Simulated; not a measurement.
**ZrMn2: a trial structure relaxed**

Where does ZrMn2 go from the start given, structure listed in a database for this formula (P6_3/mmc, No. 194)?

Computed with an electronic-structure code (DFT PBE, scalar-relativistic, plane waves, PAW, unless a step's input says otherwise).

### Step 1. Starting point

Symmetry: P6_3/mmc, No. 194, hexagonal system. Conventional cell: a = 5.258 Å, b = 5.258 Å, c = 8.609 Å, α = 90.00°, β = 90.00°, γ = 120.00°. Zr (site symmetry 3m) has 12 Mn at 3.08 to 3.09 Å and 4 Zr at 3.22 to 3.25 Å as nearest neighbours. Around Mn (site symmetry -3m) lie 6 Mn at 2.63 Å. Around Mn (site symmetry mm2) lie 6 Mn at 2.62 to 2.63 Å.

As a file:

```cif
data_structure
_symmetry_space_group_name_H-M 'P6_3/mmc'
_symmetry_Int_Tables_number 194
_cell_length_a 5.2580
_cell_length_b 5.2580
_cell_length_c 8.6089
_cell_angle_alpha 90.000
_cell_angle_beta 90.000
_cell_angle_gamma 120.000
_cell_volume 206.12
loop_
_atom_site_label
_atom_site_type_symbol
_atom_site_symmetry_multiplicity
_atom_site_Wyckoff_symbol
_atom_site_fract_x
_atom_site_fract_y
_atom_site_fract_z
_atom_site_occupancy
Zr1 Zr 4 f 0.33333 0.66667 0.06152 1
Mn1 Mn 2 a 0.00000 0.00000 0.50000 1
Mn2 Mn 6 h 0.16639 0.33278 0.75000 1
```

### Step 2. Probe: one point at the start

input.yaml reads:

```yaml
crystal:
  lattice:
    - [5.258017545, 0.0, 0.0]
    - [-2.6290087725, 4.5535767675, 0.0]
    - [0.0, 0.0, 8.6089466]
  atoms:
    - { symbol: Zr, position: [0.33333333, 0.66666667, 0.0615165] }
    - { symbol: Zr, position: [0.66666667, 0.33333333, 0.5615165] }
    - { symbol: Zr, position: [0.66666667, 0.33333333, 0.9384835] }
    - { symbol: Zr, position: [0.33333333, 0.66666667, 0.4384835] }
    - { symbol: Mn, position: [0.0, 0.0, 0.5], spin: 4.0 }
    - { symbol: Mn, position: [0.0, 0.0, 0.0], spin: 4.0 }
    - { symbol: Mn, position: [0.16638945, 0.33277891, 0.75], spin: 4.0 }
    - { symbol: Mn, position: [0.83361055, 0.16638945, 0.25], spin: 4.0 }
    - { symbol: Mn, position: [0.83361055, 0.66722109, 0.25], spin: 4.0 }
    - { symbol: Mn, position: [0.16638945, 0.83361055, 0.75], spin: 4.0 }
    - { symbol: Mn, position: [0.66722109, 0.83361055, 0.75], spin: 4.0 }
    - { symbol: Mn, position: [0.33277891, 0.16638945, 0.25], spin: 4.0 }
basis:
  ecutwfc: 420
kpoints:
  mp_grid: { grid: [6, 6, 2] }
hamiltonian:
  xc: pbe
scf:
  occupations: { method: gaussian, width: 0.1 }
  lower_state_search: "off"
output:
  forces: true
  stress: true
  eigenvalues: true
  populations: true
magnetization:
  spin_polarized: true
```

Launch:

```console
> dft run input.yaml --threads 1 --pin off --max-ram 2560MiB --backend cpu --events-out ev --progress --plain --runs-dir out
```

Standard output:

```text
Warning: RAYON_NUM_THREADS=1 ignored (pool sized by the plan → 1); use --threads N
Engine: dft, aarch64-unknown-linux-gnu
Pseudopotentials: kind: paw
Pseudopotential: Zr, paw, valence charge 12, recommended cutoff 420 eV (normal), Zr.paw
Pseudopotential: Mn, paw, valence charge 15, recommended cutoff 420 eV (normal), Mn.paw
Functional definition: PBE
  parameter kappa = 0.804
  parameter beta = 0.06672455060314922
  exchange = pbe_x(kappa = kappa, mu = beta*pi^2/3)
  correlation = pbe_c(beta = beta)
Crystal: 12 atoms, lattice volume = 206.122 Å³
Basis set: ecut = 420 eV, 4007 PW (Γ), exchange–correlation on 72×72×120 points (8 copies of the dense FFT grid, shifted against one another)
Bands: 120, of which v1, the nominal top of the filled ones, is band 84 counted from 1 (83 counted from 0)
Symmetry: 24 space group operations
Space group: P63/mmc (ITA 194), of the structure as read, at distance tolerance 5.9e-5 Å
Magnetic group: BNS 194.263 (UNI 1493), of the structure as read, at distance tolerance 5.9e-5 Å
k-points: 14 of 72
Non-local potential: Zr, projectors of the file, l = 0: 3, l = 1: 2, l = 2: 2, l = 3: 2
Non-local potential: Mn, projectors of the file, l = 0: 3, l = 1: 2, l = 2: 3, l = 3: 1
PAW form: soft (Blöchl's): semilocal exchange-correlation on the pseudo side does not see the compensation charge
PAW one-centre angular grid: Zr, 590 points (default); XC on 64 Gauss nodes
PAW one-centre angular grid: Mn, 590 points (default); XC on 64 Gauss nodes
Initial density: superposition of atomic densities (chi_scale 0.1, normalization cell)
Starting moments: Σ|m| = 32 μB on 8 of 12 sites
Initial wavefunctions: pseudopotential atomic-orbital guess
Functional: x = pbe(κ = 0.804, μ = 0.2195149727645171), c = pbe(β = 0.06672455060314922)
SCF iter   1: F=—  HF=-47925.419787 eV  |F-HF|=—  |Δ(HF+E_count)|=         —  Δρ=7.84e-2 (↑4.42e-2 ↓7.84e-2)  dr2=2.34e1  dr2_m=5.82e0  M=21.869 μB ∫|m|=25.756 μB  β_m=0.30  ethr=3.10e-3  ⟨swp⟩=4.6  Hψ=9699  notcnv=0  defer=14
preconditioner: auto → Kerker (q_TF=auto, 2.637 Å⁻¹)  [metal: Δε(μ)=0.007 eV  Ē_g=5.207 eV  σ=0.100 eV  W_gap=0.04  n_scr=66 (ndim 8)  ℏωp=21.9 eV  f_vac=0.000  D(μ)=27.37/eV (n_scr^D=390)]
spin=Collinear: Kerker preconditioning applied to the charge; magnetization (m = ρ↑ − ρ↓) channel mixes plain (no charge-response kernel on spin).
SCF iter   2: F=—  HF=-47924.011654 eV  |F-HF|=—  |Δ(HF+E_count)|=    1.41e0  Δρ=7.21e-2 (↑7.21e-2 ↓4.20e-2)  dr2=3.39e0  dr2_m=5.77e0  M=21.194 μB ∫|m|=27.660 μB  β_m=0.30  ethr=3.10e-3  ⟨swp⟩=2.2  Hψ=4334  notcnv=0  defer=471
SCF iter   3: F=—  HF=-47924.262811 eV  |F-HF|=—  |Δ(HF+E_count)|=   2.51e-1  Δρ=4.08e-2 (↑4.08e-2 ↓4.04e-2)  dr2=2.59e0  dr2_m=2.91e0  M=20.719 μB ∫|m|=27.447 μB  β_m=0.30  ethr=2.02e-3  ⟨swp⟩=2.3  Hψ=4247  notcnv=0  defer=471
Mixer restart at iter 3: flushing history
spin-set hold released at iteration 3 (the charge has settled, or the pull on large starting moments outlasts its swing): the magnetisation degrees of freedom join the quasi-Newton model from the next iteration; the mixer history was flushed
SCF iter   4: F=—  HF=-47924.473207 eV  |F-HF|=—  |Δ(HF+E_count)|=   2.10e-1  Δρ=3.84e-2 (↑3.84e-2 ↓2.88e-2)  dr2=1.02e0  dr2_m=2.02e0  M=19.853 μB ∫|m|=27.297 μB  β_m=0.65  ethr=1.54e-3  ⟨swp⟩=2.0  Hψ=3797  notcnv=0  defer=477
SCF iter   5: F=—  HF=-47926.242699 eV  |F-HF|=—  |Δ(HF+E_count)|=    1.77e0  Δρ=6.86e-2 (↑3.44e-2 ↓6.86e-2)  dr2=2.64e1  dr2_m=7.90e-1  M=17.299 μB ∫|m|=25.591 μB  β_m=0.20  ethr=6.05e-4  ⟨swp⟩=3.3  Hψ=6758  notcnv=0  defer=484  recentre
SCF iter   6: F=—  HF=-47924.918458 eV  |F-HF|=—  |Δ(HF+E_count)|=    1.32e0  Δρ=2.58e-2 (↑2.54e-2 ↓2.58e-2)  dr2=2.07e0  dr2_m=9.04e-1  M=18.127 μB ∫|m|=26.394 μB  β_m=0.31  ethr=6.05e-4  ⟨swp⟩=3.1  Hψ=6790  notcnv=0  defer=492
SCF iter   7: F=—  HF=-47925.294873 eV  |F-HF|=—  |Δ(HF+E_count)|=   3.76e-1  Δρ=1.49e-2 (↑1.49e-2 ↓1.12e-2)  dr2=2.37e-1  dr2_m=2.83e-1  M=14.198 μB ∫|m|=24.280 μB  β_m=0.38  ethr=6.05e-4  ⟨swp⟩=2.3  Hψ=4855  notcnv=0  defer=494
SCF iter   8: F=—  HF=-47925.474380 eV  |F-HF|=—  |Δ(HF+E_count)|=   1.80e-1  Δρ=1.30e-2 (↑1.30e-2 ↓1.18e-2)  dr2=2.01e-1  dr2_m=2.53e-1  M=11.952 μB ∫|m|=22.288 μB  β_m=0.69  ethr=1.41e-4  ⟨swp⟩=2.0  Hψ=3769  notcnv=0  defer=494
SCF iter   9: F=—  HF=-47925.743960 eV  |F-HF|=—  |Δ(HF+E_count)|=   2.70e-1  Δρ=8.66e-3 (↑8.66e-3 ↓6.98e-3)  dr2=9.18e-2  dr2_m=9.29e-2  M=10.340 μB ∫|m|=19.841 μB  β_m=0.85  ethr=1.19e-4  ⟨swp⟩=2.4  Hψ=4535  notcnv=0  defer=490
[... 25 lines left out ...]
SCF iter  35: F=—  HF=-47925.849566 eV  |F-HF|=—  |Δ(HF+E_count)|=   8.49e-2  Δρ=7.46e-3 (↑7.46e-3 ↓3.39e-3)  dr2=7.80e-2  dr2_m=5.24e-2  M=9.689 μB ∫|m|=17.466 μB  ethr=5.95e-7  ⟨swp⟩=8.0  Hψ=21533  notcnv=0
Mixer restart at iter 35: flushing history
iteration 35: the SCF's residuals had fallen too slowly under its mixing. It goes on by minimising its free energy, and can end on another state than longer mixing would; under `scf.algorithm: density_mixing` no SCF does so, but by `scf.convergence.dm_fallback`
SCF iter  36: F=—  HF=-47925.886529 eV  |F-HF|=—  |Δ(HF+E_count)|=   3.70e-2  Δρ=4.35e-3 (↑4.35e-3 ↓2.29e-3)  dr2=5.79e-2  dr2_m=1.10e-2  M=9.436 μB ∫|m|=16.805 μB  ethr=5.95e-7  ⟨swp⟩=5.3  Hψ=20583  notcnv=0
SCF iter  37: F=—  HF=-47926.227819 eV  |F-HF|=—  |Δ(HF+E_count)|=   3.41e-1  Δρ=1.03e-2 (↑5.87e-3 ↓1.03e-2)  dr2=1.20e-1  dr2_m=1.18e-1  M=8.187 μB ∫|m|=18.646 μB  ethr=5.95e-7  ⟨swp⟩=7.9  Hψ=21998  notcnv=0
SCF iter  38: F=—  HF=-47926.519363 eV  |F-HF|=—  |Δ(HF+E_count)|=   2.92e-1  Δρ=1.46e-3 (↑1.46e-3 ↓1.09e-3)  dr2=1.21e-2  dr2_m=6.52e-4  M=6.938 μB ∫|m|=22.512 μB  ethr=5.95e-7  ⟨swp⟩=7.5  Hψ=19958  notcnv=0
SCF iter  39: F=—  HF=-47926.518915 eV  |F-HF|=—  |Δ(HF+E_count)|=   4.48e-4  Δρ=3.33e-4 (↑3.33e-4 ↓1.47e-4)  dr2=4.91e-4  dr2_m=5.71e-5  M=6.883 μB ∫|m|=22.496 μB  ethr=5.95e-7  ⟨swp⟩=4.0  Hψ=15766  notcnv=0
SCF iter  40: F=—  HF=-47926.518902 eV  |F-HF|=—  |Δ(HF+E_count)|=   1.32e-5  Δρ=6.44e-5 (↑3.62e-5 ↓6.44e-5)  dr2=5.12e-6  dr2_m=3.61e-6  M=6.871 μB ∫|m|=22.483 μB  ethr=2.92e-7  ⟨swp⟩=3.2  Hψ=12376  notcnv=0
SCF iter  41: F=—  HF=-47926.518904 eV  |F-HF|=—  |Δ(HF+E_count)|=   1.86e-6  Δρ=8.64e-6 (↑8.64e-6 ↓2.75e-6)  dr2=1.07e-7  dr2_m=3.87e-8  M=6.868 μB ∫|m|=22.474 μB  ethr=3.05e-9  ⟨swp⟩=2.0  Hψ=9139  notcnv=0
SCF iter  42: F=-47926.518904 eV  HF=-47926.518904 eV  |F-HF|=8.37e-10  |Δ(HF+E_count)|=   1.02e-8  Δρ=1.91e-6 (↑1.33e-6 ↓1.91e-6)  dr2=1.98e-9  dr2_m=4.30e-9  M=6.867 μB ∫|m|=22.474 μB  ethr=5.95e-11  ⟨swp⟩=2.3  Hψ=9602  notcnv=0
SCF iter  43: F=-47926.518904 eV  HF=-47926.518904 eV  |F-HF|=8.51e-10  |Δ(HF+E_count)|=  7.28e-12  Δρ=1.91e-6 (↑1.33e-6 ↓1.91e-6)  dr2=1.98e-9  dr2_m=4.30e-9  M=6.867 μB ∫|m|=22.474 μB  ethr=1.18e-12  ⟨swp⟩=1.9  Hψ=9573  notcnv=0
SCF 1 converged in 43 iterations: F = -47926.518904 eV  dr2 = 1.98e-9
SCF converged after 43 iterations
Magnetization: 6.8675 μB (87.4337 up, 80.5663 down)
Absolute magnetization: 22.4740 μB (∫|ρ↑−ρ↓|, with the PAW one-centre terms)
Spin contamination: 5.7761 ħ² per cell (⟨S²⟩ above its minimum at these occupations)
Per-site moments (μB) at R_I (Å): [(-0.38278243379208643, 1.2711460946514421), (-0.38278243379208626, 1.271146094651442), (-0.38278243379208565, 1.271146094651442), (-0.3827824337920869, 1.2711460946514421), (-2.5234462104881064, 1.0857733943591479), (-2.5234462104881064, 1.0857733943591479), (2.3528322400616166, 1.082662347848713), (2.352832240061615, 1.082662347848713), (2.3528322400616175, 1.0826623478487132), (2.3528322400616144, 1.082662347848713), (2.3528322400616135, 1.0826623478487132), (2.352832240061612, 1.082662347848713)]
Free energy (F): -47926.518904 eV
Harris-Foulkes:  -47926.518904 eV  (|F-HF|=8.51e-10)
Internal energy: -47926.463494 eV  (E = F + TS)
E sigma→0 (E₀):  -47926.491199 eV
Entropy (-TS):   -0.055409 eV (-4.617 meV/atom)
Fermi energy:    14.331847 eV
--- Per-component energies (eV) ---
  E_band       = -2312.518743
  E_kinetic    = 3738.134223
  E_local      = -19308.067709  (includes V_loc(G=0)·N_el)
  E_nonlocal   = 2245.515472
  E_hartree    = 7813.939122
  E_xc         = -1549.075571
  E_vxc        = -1918.132394  (∫ρ·V_xc dr)
  E_paw        = -22208.051392  (= ΣΔE_a)
  E_vpaw       = -2697.842038  (= ΣTr[D̂ρ^β])
  E_aug_tail   = 0.000010  (compensation charges beyond the density's cutoff)
  E_ewald      = -18658.857650
  E_smearing   = -0.055409  (= −TS)
  E_closure    = -0.000000  (closes the sum)
  Σ components = -47926.518904   (vs F -47926.518904, Δ=0.00e0)
--- Forces (eV/Å), atoms counted from 1 ---
  atom   1  Zr     0.00000000     0.00000000     0.01077373
  atom   2  Zr     0.00000000    -0.00000000     0.01077373
  atom   3  Zr     0.00000000    -0.00000000    -0.01077373
  atom   4  Zr     0.00000000     0.00000000    -0.01077373
  atom   5  Mn     0.00000000     0.00000000     0.00000000
  atom   6  Mn     0.00000000    -0.00000000     0.00000000
  atom   7  Mn     0.00000000     0.31197312     0.00000000
  atom   8  Mn    -0.27017665     0.15598656     0.00000000
  atom   9  Mn     0.00000000    -0.31197312    -0.00000000
  atom  10  Mn     0.27017665    -0.15598656    -0.00000000
  atom  11  Mn    -0.27017665    -0.15598656     0.00000000
  atom  12  Mn     0.27017665     0.15598656    -0.00000000
  max |Σ_I F_I| component: 5.55e-17 eV/Å
--- Stress (GPa, compression-positive) ---
      -11.895703      -0.000000       0.000000
        0.000000     -11.895703      -0.000000
        0.000000      -0.000000     -17.812144
  P = ⅓ Tr σ = -13.8679 GPa (-138.679 kbar)
--- Band table (eV; the first three rows and the last of 28) ---
  k-point 0 ↑: bands = ["-65.8065", "-65.8063", "-65.7704", "-65.7704", "-65.7704", "-65.7704", "-63.5325", "-63.5323", "-34.6350", "-34.6311", "-34.5969", "-34.5945", "-34.5945", "-34.5931", "-34.5926", "-34.5926", "-34.5542", "-34.5542", "-34.5540", "-34.5540", "-34.4257", "-34.4257", "-34.3180", "-34.3180", "-34.3177", "-34.3177", "-34.2862", "-34.2580", "-34.2210", "-34.2026", "-32.3196", "-32.3172", "-32.2841", "-32.2841", "-32.2825", "-32.2825", "-12.4072", "-12.4072", "-12.3847", "-12.3847", "-12.3147", "-12.3144", "-12.1333", "-12.1333", "-12.1096", "-12.1096", "-12.1025", "-12.0959", "7.7079", "9.3877", "10.1923", "10.7300", "11.0811", "11.1657", "11.2551", "11.2551", "11.2790", "11.2790", "11.4744", "11.5724", "11.9336", "11.9336", "11.9792", "11.9792", "12.1899", "12.2756", "12.2756", "12.2906", "12.2906", "13.3043", "13.3043", "13.4925", "13.5357", "13.5357", "13.5378", "13.5587", "13.5587", "13.6818", "13.6818", "13.7863", "13.7863", "13.8046", "13.8929", "13.8929", "13.9942", "13.9942", "14.1588", "14.1588", "14.2894", "14.6488", "14.8105", "14.9421", "14.9422", "15.0783", "15.0783", "15.1158", "15.1158", "15.1343", "15.6411", "15.6411", "15.7281", "15.7281", "15.9438", "15.9438", "16.1000", "16.1000", "17.0282", "17.6485", "18.0364", "18.0364", "18.2185", "18.2914", "18.2914", "19.6101", "19.6101", "20.6547", "21.3657", "21.4666", "21.4666", "21.7628"]
  k-point 1 ↑: bands = ["-65.8064", "-65.8064", "-65.7704", "-65.7704", "-65.7704", "-65.7704", "-63.5324", "-63.5324", "-34.6335", "-34.6335", "-34.5946", "-34.5946", "-34.5936", "-34.5936", "-34.5936", "-34.5936", "-34.5541", "-34.5541", "-34.5541", "-34.5541", "-34.4257", "-34.4257", "-34.3179", "-34.3179", "-34.3179", "-34.3179", "-34.2737", "-34.2737", "-34.2101", "-34.2101", "-32.3184", "-32.3184", "-32.2833", "-32.2833", "-32.2833", "-32.2833", "-12.3964", "-12.3964", "-12.3964", "-12.3964", "-12.3132", "-12.3132", "-12.1210", "-12.1210", "-12.1210", "-12.1210", "-12.1006", "-12.1006", "8.2882", "8.2882", "10.7051", "10.7051", "11.0373", "11.0373", "11.2826", "11.2826", "11.2826", "11.2826", "11.6799", "11.6799", "11.9500", "11.9500", "11.9500", "11.9500", "12.2970", "12.2970", "12.2970", "12.2970", "13.0174", "13.0174", "13.3770", "13.3770", "13.3770", "13.3770", "13.5150", "13.5150", "13.5922", "13.5922", "13.5922", "13.5922", "13.7102", "13.7102", "13.7102", "13.7102", "14.1759", "14.1759", "14.1921", "14.1921", "14.1921", "14.1921", "14.9422", "14.9422", "15.3226", "15.3226", "15.3226", "15.3226", "15.3518", "15.3518", "15.5616", "15.5616", "15.5616", "15.5616", "15.9651", "15.9651", "15.9651", "15.9651", "16.6231", "16.6231", "18.1649", "18.1649", "18.1649", "18.1649", "19.6783", "19.6783", "20.4119", "20.4119", "20.4119", "20.4119", "22.0659", "22.0659"]
  k-point 2 ↑: bands = ["-65.8044", "-65.8042", "-65.7725", "-65.7725", "-65.7704", "-65.7704", "-63.5325", "-63.5323", "-34.6321", "-34.6289", "-34.5965", "-34.5949", "-34.5945", "-34.5926", "-34.5833", "-34.5798", "-34.5523", "-34.5516", "-34.5449", "-34.5447", "-34.4321", "-34.4321", "-34.3374", "-34.3354", "-34.3211", "-34.3207", "-34.2792", "-34.2554", "-34.2233", "-34.2064", "-32.3196", "-32.3172", "-32.2841", "-32.2839", "-32.2825", "-32.2823", "-12.4146", "-12.4133", "-12.3914", "-12.3773", "-12.3234", "-12.2959", "-12.1563", "-12.1383", "-12.1263", "-12.1024", "-12.0903", "-12.0689", "7.9507", "9.5434", "10.3391", "10.8287", "11.0277", "11.1171", "11.1783", "11.2549", "11.3811", "11.4944", "11.5163", "11.6973", "11.8557", "11.9481", "12.0307", "12.0859", "12.1528", "12.2824", "12.3075", "12.3426", "12.3491", "13.1165", "13.1213", "13.1424", "13.2421", "13.2646", "13.3045", "13.4331", "13.4558", "13.4580", "13.5457", "13.6036", "13.7140", "13.7314", "13.7537", "13.9599", "14.0010", "14.0432", "14.0954", "14.3728", "14.4392", "14.5233", "14.6905", "14.8567", "15.0751", "15.0811", "15.1295", "15.1640", "15.2427", "15.3571", "15.5720", "15.6944", "15.8192", "15.8683", "15.9147", "16.0340", "16.2325", "16.2512", "17.1423", "17.5006", "17.8125", "18.0307", "18.2386", "18.3460", "18.4256", "19.0319", "19.1354", "20.3453", "20.8646", "21.1221", "21.2454", "21.6165"]
  k-point 13 ↓: bands = ["-66.2275", "-66.2275", "-63.2236", "-63.2236", "-63.2226", "-63.2226", "-63.2038", "-63.2038", "-34.9514", "-34.9514", "-34.9513", "-34.9513", "-34.9356", "-34.9356", "-34.4723", "-34.4723", "-34.4512", "-34.4512", "-32.0891", "-32.0891", "-32.0856", "-32.0856", "-32.0098", "-32.0098", "-31.9804", "-31.9804", "-31.9800", "-31.9800", "-31.9628", "-31.9628", "-31.9428", "-31.9428", "-31.9420", "-31.9420", "-31.9408", "-31.9408", "-12.6808", "-12.6808", "-12.6736", "-12.6736", "-12.5604", "-12.5604", "-12.4377", "-12.4377", "-12.3569", "-12.3569", "-12.3049", "-12.3049", "10.0363", "10.0363", "10.6875", "10.6875", "10.8355", "10.8355", "11.3875", "11.3875", "11.7836", "11.7836", "11.9215", "11.9215", "12.3172", "12.3172", "12.3823", "12.3823", "12.5145", "12.5145", "12.9863", "12.9863", "13.2400", "13.2400", "13.4797", "13.4797", "13.6735", "13.6735", "13.8832", "13.8832", "13.9055", "13.9055", "14.1769", "14.1769", "14.5721", "14.5721", "14.6269", "14.6269", "14.8182", "14.8182", "14.9626", "14.9626", "15.0948", "15.0948", "15.8585", "15.8585", "15.9300", "15.9300", "15.9902", "15.9902", "16.3174", "16.3174", "16.4207", "16.4207", "16.4788", "16.4788", "16.5545", "16.5545", "16.7602", "16.7602", "17.6505", "17.6505", "17.7987", "17.7987", "17.8404", "17.8404", "17.9915", "17.9915", "18.5371", "18.5371", "19.9748", "19.9748", "21.7827", "21.7827"]
--- Löwdin populations: 12 sites ---
  site symbol       q [e]    m [muB]
     0     Zr     12.0156    -0.6155
     1     Zr     12.0156    -0.6155
     2     Zr     12.0156    -0.6155
     3     Zr     12.0156    -0.6155
     4     Mn     14.6856    -2.6993
     5     Mn     14.6856    -2.6993
     6     Mn     14.7470     2.4989
     7     Mn     14.7470     2.4989
     8     Mn     14.7470     2.4989
     9     Mn     14.7470     2.4989
    10     Mn     14.7470     2.4989
    11     Mn     14.7470     2.4989
  spilling = 0.012406 (of n_electrons = 168.000000)
```

Run time: 14 min. Hardware: 1 thread of Arm Neoverse V1, shared host; peak memory 2 GiB.

Site by site:

| atom | moment in the atom's sphere (μB) | Löwdin electrons |
| --- | --- | --- |
| Zr1 | -0.38 | 12.02 |
| Zr2 | -0.38 | 12.02 |
| Zr3 | -0.38 | 12.02 |
| Zr4 | -0.38 | 12.02 |
| Mn5 | -2.52 | 14.69 |
| Mn6 | -2.52 | 14.69 |
| Mn7 | 2.35 | 14.75 |
| Mn8 | 2.35 | 14.75 |
| Mn9 | 2.35 | 14.75 |
| Mn10 | 2.35 | 14.75 |
| Mn11 | 2.35 | 14.75 |
| Mn12 | 2.35 | 14.75 |

The Löwdin counts miss 2.08 of the 168 electrons, which the atomic orbitals do not span, so they are no charges.

The probe gives pressure -13.9 GPa, largest force 0.31 eV/Å, gap on this mesh none (metal). With stress or forces this large, a rough relaxation on a coarse mesh goes ahead of the careful one.

[end of part 1 of 3]
